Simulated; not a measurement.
A run of the program:

Contents of input.yaml:

```yaml
crystal:
  lattice:
    - [4.26, 0.0, 0.0]
    - [-2.13, 3.6892682201, 0.0]
    - [0.0, 0.0, 4.164]
  atoms:
    - { symbol: Th, position_ang: [0.00754659, 0.00806843, 0.01409514] }
    - { symbol: Au, position_ang: [2.14972806, 1.272199874, 2.072747592] }
    - { symbol: Si, position_ang: [-0.05363979, 2.497527596, 2.106188676] }
hamiltonian:
  xc: r2scan
  pseudopotentials: { kind: paw }
  dispersion: d3bj
kpoints:
  mp_grid: { grid: [7, 7, 7] }
  band_path:
    path:
      - [[0.0, 0.0, 0.0], [0.5, 0.0, 0.0], [0.3333333333, 0.3333333333, 0.0], [0.0, 0.0, 0.0], [0.0, 0.0, 0.5], [0.5, 0.0, 0.5], [0.3333333333, 0.3333333333, 0.5], [0.0, 0.0, 0.5]]
      - [[0.5, 0.0, 0.5], [0.5, 0.0, 0.0]]
      - [[0.3333333333, 0.3333333333, 0.0], [0.3333333333, 0.3333333333, 0.5]]
    npoints: 14
scf:
  occupations: { method: gaussian, width: 0.05 }
  n_extra_bands: 7
output:
  forces: true
  stress: true
  eigenvalues: true
  fatbands: false
```

Potentials or basis: built-in PAW.

The run is started by

```bash
$ dft run input.yaml --threads 2 --pin off --max-ram 5120MiB --backend cpu --events-out ev --progress --plain --runs-dir out
```

Hardware: 2 threads of Arm Neoverse V2, with other jobs on the host.

Q: Estimate the wall time of this run.

A: Run time: 38 s on 2 threads of Arm Neoverse V2, on a shared host, peak memory 0.65 GiB. Counts: scf iterations 8, plane waves 1653, k points 172, bands 25.
